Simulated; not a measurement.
# CsSnI3: Wannier runs under varied settings

Which of these Wannier inputs for CsSnI3 end well? Each is run as it stands.

The COD cell was measured well above room temperature, so it is larger than a cold one.

Method: plane waves, PAW; the settings change from run to run, as each input shows.

## Step 1: The starting structure

Symmetry: Pm-3m, No. 221, cubic system. The conventional cell has a = 6.241 Å, b = 6.241 Å, c = 6.241 Å, α = 90.00°, β = 90.00°, γ = 90.00°. Cs (site symmetry m-3m) has 12 I at 4.41 Å as nearest neighbours. Sn (site symmetry m-3m) is surrounded by 6 I at 3.12 Å. I (site symmetry 4/mmm) has 2 Sn at 3.12 Å and 4 Cs at 4.41 Å as nearest neighbours.

As a file:

```
Cs Sn I
1.0
     6.24140    0.00000    0.00000
     0.00000    6.24140    0.00000
     0.00000    0.00000    6.24140
Cs Sn I
1 1 3
Direct
  0.00000 0.00000 0.00000
  0.50000 0.50000 0.50000
  0.00000 0.50000 0.50000
  0.50000 0.00000 0.50000
  0.50000 0.50000 0.00000
```

The cell was relaxed beforehand with r2SCAN; those runs aren't shown. No run includes spin-orbit coupling, which matters for Cs, I, Sn.

## Step 2: Input 1

input.yaml

```yaml
crystal:
  lattice:
    - [6.2414001385, 0.0, 0.0]
    - [0.0, 6.2414001385, 0.0]
    - [0.0, 0.0, 6.2414001385]
  atoms:
    - { symbol: Cs, position: [0.0, 0.0, 0.0] }
    - { symbol: Sn, position: [0.5, 0.5, 0.5] }
    - { symbol: I, position: [0.0, 0.5, 0.5] }
    - { symbol: I, position: [0.5, 0.0, 0.5] }
    - { symbol: I, position: [0.5, 0.5, 0.0] }
kpoints:
  mp_grid: { grid: [4, 4, 4] }
  band_path:
    path:
      - [[0.0, 0.0, 0.0], [-7.165671934476e-52, 0.5, 2.571444843629e-35], [0.5, 0.5, 6.685756593436e-35], [0.0, 0.0, 0.0], [0.5, 0.5, 0.5], [-7.165671934476e-52, 0.5, 2.571444843629e-35]]
      - [[0.5, 0.5, 0.5], [0.5, 0.5, 6.685756593436e-35]]
    npoints: 10
hamiltonian:
  xc: pbe
scf:
  occupations: { method: fixed }
  n_extra_bands: 11
output:
  forces: false
  stress: false
  eigenvalues: true
  wannier:
    kmesh: [4, 4, 4]
    projections:
      - { species: Sn, l: s, shell: 5 }
      - { species: Cs, l: s, shell: 6 }
      - { species: I, l: p, shell: 5 }
    minimise: true
    write_hr: true
    conv_tol: 1.0e-08
    max_iter: 3000
    disentanglement: { window: [-4.94, 17.44], frozen_window: [-1.94, 6.24] }
```

The run is started by

```sh
> dft run input.yaml --threads 4 --pin off --max-ram 5529MiB --backend cpu --events-out ev --progress --plain --runs-dir out
```

The program printed:

```text
Warning: RAYON_NUM_THREADS=4 ignored (pool sized by the plan → 4); use --threads N
scf.n_extra_bands = 11 over 37 filled bands (N_el = 74.0): the run solves 48 bands
Engine: dft, aarch64-unknown-linux-gnu
Pseudopotentials: kind: paw
Pseudopotential: Cs, paw, valence charge 9, recommended cutoff 420 eV (normal), Cs.paw
Pseudopotential: Sn, paw, valence charge 14, recommended cutoff 420 eV (normal), Sn.paw
Pseudopotential: I, paw, valence charge 17, recommended cutoff 420 eV (normal), I.paw
Functional definition: PBE
  parameter kappa = 0.804
  parameter beta = 0.06672455060314922
  exchange = pbe_x(kappa = kappa, mu = beta*pi^2/3)
  correlation = pbe_c(beta = beta)
Crystal: 5 atoms, lattice volume = 243.134 Å³
Basis set: ecut = 420 eV, 4729 PW (Γ)
Bands: 48, of which v1, the nominal top of the filled ones, is band 37 counted from 1 (36 counted from 0)
Symmetry: 48 space group operations
Space group: Pm-3m (ITA 221), of the structure as read, at distance tolerance 6.2e-5 Å
k-points: 10 of 64
Non-local potential: Cs, projectors of the file, l = 0: 3, l = 1: 2, l = 2: 2, l = 3: 2
Non-local potential: Sn, projectors of the file, l = 0: 2, l = 1: 2, l = 2: 2, l = 3: 2
Non-local potential: I, projectors of the file, l = 0: 2, l = 1: 2, l = 2: 2, l = 3: 2
PAW form: soft (Blöchl's): semilocal exchange-correlation on the pseudo side does not see the compensation charge
PAW one-centre angular grid: Cs, 194 points (default); XC on 64 Gauss nodes
PAW one-centre angular grid: Sn, 590 points (default); XC on 64 Gauss nodes
PAW one-centre angular grid: I, 590 points (default); XC on 64 Gauss nodes
Initial density: superposition of atomic densities (neutral atoms: chi_scale 0, normalization atom), corrected by the library's trained network
Initial wavefunctions: pseudopotential atomic-orbital guess
Functional: x = pbe(κ = 0.804, μ = 0.2195149727645171), c = pbe(β = 0.06672455060314922)
SCF iter   1: F=—  HF=-34238.416888 eV  |F-HF|=—  |Δ(HF+E_count)|=         —  Δρ=8.16e-4  dr2=1.51e-3  ethr=1.77e-3  ⟨swp⟩=5.5  Hψ=1702  notcnv=0  defer=80
preconditioner: auto → Resta (q_TF=auto, 2.238 Å⁻¹)  ε∞=2.7  [insulator: Δε(μ)=0.387 eV  Ē_g=10.184 eV  n_scr=32 (ndim 8)  ℏωp=13.5 eV  f_vac=0.152  ε∞_Penn≈2.7]
SCF iter   2: F=—  HF=-34238.416136 eV  |F-HF|=—  |Δ(HF+E_count)|=   7.52e-4  Δρ=5.60e-4  dr2=7.00e-4  ethr=2.05e-6  ⟨swp⟩=3.2  Hψ=1121  notcnv=0  defer=88
SCF iter   3: F=—  HF=-34238.416292 eV  |F-HF|=—  |Δ(HF+E_count)|=   1.56e-4  Δρ=2.37e-4  dr2=1.63e-4  ethr=9.46e-7  ⟨swp⟩=3.0  Hψ=836  notcnv=0  defer=88
SCF iter   4: F=—  HF=-34238.416451 eV  |F-HF|=—  |Δ(HF+E_count)|=   1.58e-4  Δρ=8.69e-5  dr2=1.47e-5  ethr=2.20e-7  ⟨swp⟩=2.0  Hψ=828  notcnv=0  defer=88
SCF iter   5: F=—  HF=-34238.416415 eV  |F-HF|=—  |Δ(HF+E_count)|=   3.60e-5  Δρ=8.22e-6  dr2=2.29e-7  ethr=1.98e-8  ⟨swp⟩=2.0  Hψ=816  notcnv=0  defer=76
SCF iter   6: F=-34238.416415 eV  HF=-34238.416415 eV  |F-HF|=7.46e-8  |Δ(HF+E_count)|=   1.13e-7  Δρ=6.28e-6  dr2=6.32e-8  ethr=1.35e-10  ⟨swp⟩=16.8  Hψ=2864  notcnv=0
SCF 1 converged in 6 iterations: F = -34238.416415 eV  dr2 = 6.32e-8
NSCF: frozen V_eff on 62 k-points
NSCF: frozen V_eff on 13 k-points
the Wannier pass solved 13 of the 64 points of its mesh, and has the states at the others by symmetry: states obtained by the crystal's operations at points that were solved too leave a residual of 1.75e-13 eV (read by the count's bands and the next), within 4.17e-6 eV
NSCF: frozen V_eff on 13 k-points
the Wannier pass solved 13 of the 64 points of its mesh, and has the states at the others by symmetry: states obtained by the crystal's operations at points that were solved too leave a residual of 3.26e-13 eV (read by the count's bands and the next), within 4.17e-6 eV
NSCF: frozen V_eff on 13 k-points
the Wannier pass solved 13 of the 64 points of its mesh, and has the states at the others by symmetry: states obtained by the crystal's operations at points that were solved too leave a residual of 3.57e-13 eV (read by the count's bands and the next), within 4.17e-6 eV
NSCF: frozen V_eff on 13 k-points
the Wannier pass solved 13 of the 64 points of its mesh, and has the states at the others by symmetry: states obtained by the crystal's operations at points that were solved too leave a residual of 6.62e-13 eV (read by the count's bands and the next), within 4.17e-6 eV
SCF converged after 6 iterations
Free energy (F): -34238.416415 eV
Harris-Foulkes:  -34238.416415 eV  (|F-HF|=7.46e-8)
Internal energy: -34238.416415 eV  (E = F + TS)
E sigma→0 (E₀):  -34238.416415 eV
Fermi energy:    5.056061 eV
--- Per-component energies (eV) ---
  E_band       = -1434.605981
  E_kinetic    = 892.313104
  E_local      = -8873.319730  (includes V_loc(G=0)·N_el)
  E_nonlocal   = -274.968446
  E_hartree    = 4524.358271
  E_xc         = -941.486703
  E_vxc        = -608.126642  (∫ρ·V_xc dr)
  E_paw        = -23647.792618  (= ΣΔE_a)
  E_vpaw       = -1619.245436  (= ΣTr[D̂ρ^β])
  E_aug_tail   = -0.000010  (compensation charges beyond the density's cutoff)
  E_ewald      = -5917.520282
  E_smearing   = -0.000000  (= −TS)
  E_closure    = 0.000000  (closes the sum)
  Σ components = -34238.416415   (vs F -34238.416415, Δ=0.00e0)
--- Band table (eV; the first three rows and the last of 10) ---
  k-point 0: bands = ["-40.0210", "-40.0208", "-40.0208", "-39.9832", "-39.9832", "-39.9832", "-39.9827", "-39.9827", "-39.9827", "-39.8810", "-39.8810", "-39.8810", "-39.8805", "-39.8805", "-39.8803", "-17.1851", "-17.0425", "-17.0425", "-17.0254", "-17.0254", "-17.0254", "-8.0816", "-7.3933", "-7.3933", "-3.9756", "-3.9756", "-3.9756", "-1.1437", "0.4824", "0.4824", "0.4824", "2.8225", "2.8225", "2.8225", "2.9726", "2.9726", "2.9726", "7.3126", "8.2722", "8.2722", "8.6070", "8.6070", "8.6070", "9.7093", "9.7093", "9.7093", "10.9111", "10.9111"]
  k-point 1: bands = ["-40.0210", "-40.0208", "-40.0208", "-39.9832", "-39.9831", "-39.9831", "-39.9828", "-39.9828", "-39.9827", "-39.8811", "-39.8810", "-39.8810", "-39.8805", "-39.8805", "-39.8803", "-17.1850", "-17.0425", "-17.0419", "-17.0255", "-17.0255", "-17.0254", "-8.0072", "-7.4809", "-7.3919", "-3.9725", "-3.9725", "-3.9669", "-1.6725", "0.5359", "0.5359", "1.4690", "2.7176", "2.7176", "2.7429", "2.9013", "2.9013", "2.9699", "7.8819", "7.9496", "8.6095", "8.7491", "8.8104", "9.0703", "9.0703", "9.6539", "9.6539", "10.2958", "11.3423"]
  k-point 2: bands = ["-40.0209", "-40.0208", "-40.0208", "-39.9832", "-39.9830", "-39.9830", "-39.9830", "-39.9830", "-39.9827", "-39.8810", "-39.8810", "-39.8810", "-39.8805", "-39.8804", "-39.8803", "-17.1848", "-17.0425", "-17.0413", "-17.0255", "-17.0255", "-17.0254", "-7.8920", "-7.6094", "-7.3904", "-3.9695", "-3.9695", "-3.9593", "-1.9884", "0.5947", "0.5947", "2.0949", "2.5870", "2.5870", "2.6681", "2.8573", "2.8573", "3.5342", "6.1937", "8.8282", "9.0458", "9.3457", "9.3661", "9.3661", "9.3944", "9.4702", "10.4413", "10.4413", "10.5317"]
  k-point 9: bands = ["-40.0208", "-40.0208", "-40.0208", "-39.9830", "-39.9830", "-39.9830", "-39.9829", "-39.9829", "-39.9829", "-39.8811", "-39.8810", "-39.8810", "-39.8804", "-39.8804", "-39.8804", "-17.1841", "-17.0407", "-17.0407", "-17.0257", "-17.0257", "-17.0257", "-7.6024", "-7.6024", "-7.6024", "-3.9940", "-3.9940", "-3.9940", "-3.3245", "1.9018", "1.9018", "1.9018", "2.6244", "2.6244", "3.4029", "3.4029", "3.4029", "5.0561", "5.4384", "5.4384", "5.4384", "8.1385", "9.1358", "9.1358", "9.1358", "10.3069", "10.3069", "11.7222", "11.7222"]
WARN: one of the run's output files is refused, and neither it nor the files that depend on it are written in full: <dir> frozen window holds 12 > num_wann = 11 bands at ik = 42 (ik counts from 0, the k-points of the .win, .mmn and .eig files from 1)
Error: frozen window holds 12 > num_wann = 11 bands at ik = 42 (ik counts from 0, the k-points of the .win, .mmn and .eig files from 1)
```

Wall time 40 s (4 threads of Arm Neoverse V2, shared host); peak memory 1 GiB.

What is wrong: It ended in an error. The frozen window holds more states than there are functions. Fix: project on all shells that make up the frozen bands, or narrow the frozen window.

## Step 3: Input 2

input.yaml, as its differences from that of step 2:

```diff
@@ -19,3 +19,3 @@
 hamiltonian:
-  xc: pbe
+  xc: r2scan
 scf:
@@ -37,2 +37,2 @@
     max_iter: 3000
-    disentanglement: { window: [-4.94, 17.44], frozen_window: [-1.94, 6.24] }
+    disentanglement: { window: [-5.01, 17.5], frozen_window: [-2.01, 6.3] }
```

The run is started by

```sh
> dft run input.yaml --threads 4 --pin off --max-ram 5529MiB --backend cpu --events-out ev --progress --plain --runs-dir out
```

The program printed:

```text
Warning: RAYON_NUM_THREADS=4 ignored (pool sized by the plan → 4); use --threads N
scf.n_extra_bands = 11 over 37 filled bands (N_el = 74.0): the run solves 48 bands
Engine: dft, aarch64-unknown-linux-gnu
Pseudopotentials: kind: paw
Pseudopotential: Cs, paw, valence charge 9, recommended cutoff 500 eV (meta_gga), Cs.paw
Pseudopotential: Sn, paw, valence charge 14, recommended cutoff 500 eV (meta_gga), Sn.paw
Pseudopotential: I, paw, valence charge 17, recommended cutoff 500 eV (meta_gga), I.paw
Functional definition: r2SCAN
  parameter k0 = 0.174
  parameter k1 = 0.065
  parameter a1 = 4.9479
  exchange = r2scan_x(k0 = k0, k1 = k1, a1 = a1)
  correlation = r2scan_c
Crystal: 5 atoms, lattice volume = 243.134 Å³
Basis set: ecut = 500 eV, 6187 PW (Γ), exchange–correlation on 192×192×192 points (64 copies of the dense FFT grid, shifted against one another)
Bands: 48, of which v1, the nominal top of the filled ones, is band 37 counted from 1 (36 counted from 0)
Symmetry: 48 space group operations
Space group: Pm-3m (ITA 221), of the structure as read, at distance tolerance 6.2e-5 Å
k-points: 10 of 64
Non-local potential: Cs, projectors of the file, l = 0: 3, l = 1: 2, l = 2: 2, l = 3: 2
Non-local potential: Sn, projectors of the file, l = 0: 2, l = 1: 2, l = 2: 2, l = 3: 2
Non-local potential: I, projectors of the file, l = 0: 2, l = 1: 2, l = 2: 2, l = 3: 2
PAW form: soft (Blöchl's): semilocal exchange-correlation on the pseudo side does not see the compensation charge
PAW frozen core: Cs, regenerated for the run's functional (the file was generated under x = pbe(κ = 0.804, μ = 0.2195149727645171), c = pbe(β = 0.06672455060314922))
PAW frozen core: Sn, regenerated for the run's functional (the file was generated under x = pbe(κ = 0.804, μ = 0.2195149727645171), c = pbe(β = 0.06672455060314922))
PAW frozen core: I, regenerated for the run's functional (the file was generated under x = pbe(κ = 0.804, μ = 0.2195149727645171), c = pbe(β = 0.06672455060314922))
PAW one-centre angular grid: Cs, 302 points (default); XC on 160 Gauss nodes
PAW one-centre angular grid: Sn, 590 points (default); XC on 249 of its mesh's 2787 points in the sphere
PAW one-centre angular grid: I, 590 points (default); XC on 160 Gauss nodes
Initial density: superposition of atomic densities (neutral atoms: chi_scale 0, normalization atom), corrected by the library's trained network
Initial wavefunctions: pseudopotential atomic-orbital guess
Functional: x = r2scan, c = r2scan; τ floored in thin density (d = 2e-4 eV/Å³)
SCF iter   1: F=—  HF=-34313.824369 eV  |F-HF|=—  |Δ(HF+E_count)|=         —  Δρ=2.68e-3  dr2=1.79e-2  dr2_τ=2.06e-3  ethr=1.77e-3  ⟨swp⟩=5.8  Hψ=1720  notcnv=0  defer=80
preconditioner: auto → Resta (q_TF=auto, 2.238 Å⁻¹)  ε∞=2.5  [insulator: Δε(μ)=0.476 eV  Ē_g=10.836 eV  n_scr=32 (ndim 8)  ℏωp=13.5 eV  f_vac=0.149  ε∞_Penn≈2.5]
SCF iter   2: F=—  HF=-34313.840533 eV  |F-HF|=—  |Δ(HF+E_count)|=   1.62e-2  Δρ=1.32e-3  dr2=5.67e-3  dr2_τ=1.20e-4  ethr=2.42e-5  ⟨swp⟩=3.1  Hψ=824  notcnv=0  defer=88
SCF iter   3: F=—  HF=-34313.839885 eV  |F-HF|=—  |Δ(HF+E_count)|=   6.48e-4  Δρ=3.45e-4  dr2=1.88e-4  dr2_τ=1.26e-5  ethr=7.66e-6  ⟨swp⟩=3.1  Hψ=1097  notcnv=0  defer=88
SCF iter   4: F=—  HF=-34313.839843 eV  |F-HF|=—  |Δ(HF+E_count)|=   4.24e-5  Δρ=1.03e-4  dr2=1.84e-5  dr2_τ=9.91e-7  ethr=2.54e-7  ⟨swp⟩=2.0  Hψ=677  notcnv=0  defer=88
SCF iter   5: F=—  HF=-34313.839837 eV  |F-HF|=—  |Δ(HF+E_count)|=   5.46e-6  Δρ=2.31e-5  dr2=1.67e-6  dr2_τ=2.46e-8  ethr=2.49e-8  ⟨swp⟩=2.0  Hψ=656  notcnv=0  defer=88
SCF iter   6: F=-34313.839838 eV  HF=-34313.839838 eV  |F-HF|=2.19e-8  |Δ(HF+E_count)|=   9.08e-7  Δρ=4.94e-6  dr2=6.44e-8  dr2_τ=1.98e-9  ethr=1.35e-10  ⟨swp⟩=15.7  Hψ=3137  notcnv=0
SCF 1 converged in 6 iterations: F = -34313.839838 eV  dr2 = 6.44e-8
NSCF: frozen V_eff on 62 k-points
NSCF: frozen V_eff on 13 k-points
the Wannier pass solved 13 of the 64 points of its mesh, and has the states at the others by symmetry: states obtained by the crystal's operations at points that were solved too leave a residual of 2.92e-13 eV (read by the count's bands and the next), within 4.17e-6 eV
NSCF: frozen V_eff on 13 k-points
the Wannier pass solved 13 of the 64 points of its mesh, and has the states at the others by symmetry: states obtained by the crystal's operations at points that were solved too leave a residual of 4.91e-13 eV (read by the count's bands and the next), within 4.17e-6 eV
NSCF: frozen V_eff on 13 k-points
the Wannier pass solved 13 of the 64 points of its mesh, and has the states at the others by symmetry: states obtained by the crystal's operations at points that were solved too leave a residual of 6.40e-13 eV (read by the count's bands and the next), within 4.17e-6 eV
NSCF: frozen V_eff on 13 k-points
the Wannier pass solved 13 of the 64 points of its mesh, and has the states at the others by symmetry: states obtained by the crystal's operations at points that were solved too leave a residual of 5.38e-13 eV (read by the count's bands and the next), within 4.17e-6 eV
SCF converged after 6 iterations
Free energy (F): -34313.839838 eV
Harris-Foulkes:  -34313.839838 eV  (|F-HF|=2.19e-8)
Internal energy: -34313.839838 eV  (E = F + TS)
E sigma→0 (E₀):  -34313.839838 eV
Fermi energy:    4.992475 eV
--- Per-component energies (eV) ---
  E_band       = -1494.580720
  E_kinetic    = 891.262299
  E_local      = -8868.500948  (includes V_loc(G=0)·N_el)
  E_nonlocal   = -275.983181
  E_hartree    = 4520.540695
  E_xc         = -900.693791
  E_vxc        = -662.000071  (∫ρ·V_xc dr)
  E_paw        = -23763.948893  (= ΣΔE_a)
  E_vpaw       = -1658.773225  (= ΣTr[D̂ρ^β])
  E_aug_tail   = -0.000095  (compensation charges beyond the density's cutoff)
  E_vtau       = 38.325774  (kinetic-family band-sum trace: ∫τ·v_τ [+ j·A + Jᵃ·Aᵃ] dr)
  E_ewald      = -5917.520282
  E_core_change = 1.004358  (= ΣΔE_core)
  E_smearing   = -0.000000  (= −TS)
  E_closure    = 0.000000  (closes the sum)
  Σ components = -34313.839838   (vs F -34313.839838, Δ=0.00e0)
--- Band table (eV; the first three rows and the last of 10) ---
  k-point 0: bands = ["-41.2078", "-41.2075", "-41.2075", "-41.1693", "-41.1693", "-41.1693", "-41.1688", "-41.1688", "-41.1688", "-41.0694", "-41.0694", "-41.0694", "-41.0685", "-41.0685", "-41.0683", "-18.0384", "-17.9781", "-17.9781", "-17.9601", "-17.9601", "-17.9601", "-8.7514", "-8.0115", "-8.0115", "-4.4704", "-4.4704", "-4.4704", "-1.3440", "0.0974", "0.0974", "0.0974", "2.4860", "2.4860", "2.4860", "2.6366", "2.6366", "2.6366", "7.5987", "8.4143", "8.4143", "8.8105", "8.8105", "8.8105", "9.9162", "9.9162", "9.9162", "11.2201", "11.2201"]
  k-point 1: bands = ["-41.2078", "-41.2075", "-41.2075", "-41.1693", "-41.1693", "-41.1693", "-41.1689", "-41.1689", "-41.1688", "-41.0694", "-41.0694", "-41.0694", "-41.0685", "-41.0685", "-41.0683", "-18.0382", "-17.9781", "-17.9774", "-17.9602", "-17.9602", "-17.9601", "-8.6720", "-8.1068", "-8.0099", "-4.4672", "-4.4672", "-4.4607", "-1.9547", "0.1529", "0.1529", "1.1745", "2.3826", "2.3826", "2.4078", "2.5657", "2.5657", "2.6630", "8.0245", "8.1988", "8.7759", "8.9061", "9.0228", "9.2805", "9.2805", "9.8726", "9.8726", "10.5713", "11.6780"]
  k-point 2: bands = ["-41.2077", "-41.2076", "-41.2075", "-41.1693", "-41.1691", "-41.1691", "-41.1691", "-41.1691", "-41.1688", "-41.0694", "-41.0694", "-41.0694", "-41.0685", "-41.0684", "-41.0683", "-18.0380", "-17.9781", "-17.9767", "-17.9602", "-17.9602", "-17.9601", "-8.5484", "-8.2464", "-8.0084", "-4.4640", "-4.4640", "-4.4523", "-2.2972", "0.2139", "0.2139", "1.7873", "2.2524", "2.2524", "2.3341", "2.5222", "2.5222", "3.3098", "6.2236", "9.1186", "9.2498", "9.5583", "9.5583", "9.5718", "9.5984", "9.6901", "10.7633", "10.7633", "10.9130"]
  k-point 9: bands = ["-41.2076", "-41.2076", "-41.2076", "-41.1691", "-41.1691", "-41.1691", "-41.1690", "-41.1690", "-41.1690", "-41.0695", "-41.0694", "-41.0694", "-41.0684", "-41.0684", "-41.0684", "-18.0374", "-17.9760", "-17.9760", "-17.9604", "-17.9604", "-17.9604", "-8.2389", "-8.2389", "-8.2389", "-4.4889", "-4.4889", "-4.4889", "-3.7545", "1.5488", "1.5488", "1.5488", "2.2756", "2.2756", "3.0823", "3.0823", "3.0823", "4.9925", "5.4963", "5.4963", "5.4963", "8.4259", "9.3853", "9.3853", "9.3853", "10.5981", "10.5981", "12.0008", "12.0008"]
WARN: one of the run's output files is refused, and neither it nor the files that depend on it are written in full: <dir> frozen window holds 12 > num_wann = 11 bands at ik = 42 (ik counts from 0, the k-points of the .win, .mmn and .eig files from 1)
Error: frozen window holds 12 > num_wann = 11 bands at ik = 42 (ik counts from 0, the k-points of the .win, .mmn and .eig files from 1)
```

It took 61 s on 4 threads of Arm Neoverse V2, shared host; peak memory 1.5 GiB.

What is wrong: It ended in an error. The frozen window holds more states than there are functions. Cure: project on all shells that make up the frozen bands, or narrow the frozen window.

## Step 4: Input 3

input.yaml, as its differences from that of step 3:

```diff
@@ -19,6 +19,6 @@
 hamiltonian:
-  xc: r2scan
+  xc: pbe
 scf:
   occupations: { method: fixed }
-  n_extra_bands: 11
+  n_extra_bands: 6
 output:
@@ -29,6 +29,3 @@
     kmesh: [4, 4, 4]
-    projections:
-      - { species: Sn, l: s, shell: 5 }
-      - { species: Cs, l: s, shell: 6 }
-      - { species: I, l: p, shell: 5 }
+    projections: [{ species: I, l: p, shell: 5 }]
     minimise: true
@@ -36,3 +33,2 @@
     conv_tol: 1.0e-08
-    max_iter: 3000
-    disentanglement: { window: [-5.01, 17.5], frozen_window: [-2.01, 6.3] }
+    max_iter: 3
```

The run is started by

```sh
> dft run input.yaml --threads 4 --pin off --max-ram 5529MiB --backend cpu --events-out ev --progress --plain --runs-dir out
```

The program printed:

```text
Error: invalid value for `output.wannier.max_iter`: must be ≥ 5; got 3
```

Wall time 0.06 s (4 threads of Arm Neoverse V2, shared host); peak memory 0.086 GiB.

Refused before any calculation. The last message names the cause.

## Step 5: How the runs ended

```tsv
input	settings	ended	fault	time
1	PBE, 11 functions, 4×4×4, window -4.94 to 17.44 eV, frozen -1.94 to 6.24 eV	stopped by an error	the frozen window holds more states than there are functions	40 s
2	r2SCAN, 11 functions, 4×4×4, window -5.01 to 17.5 eV, frozen -2.01 to 6.3 eV	stopped by an error	the frozen window holds more states than there are functions	61 s
3	PBE, 9 functions, 4×4×4	refused	see the message	0.06 s
```

In words: 2 stopped by an error, 1 refused. No run passed without a fault or warning, so no result is quoted.
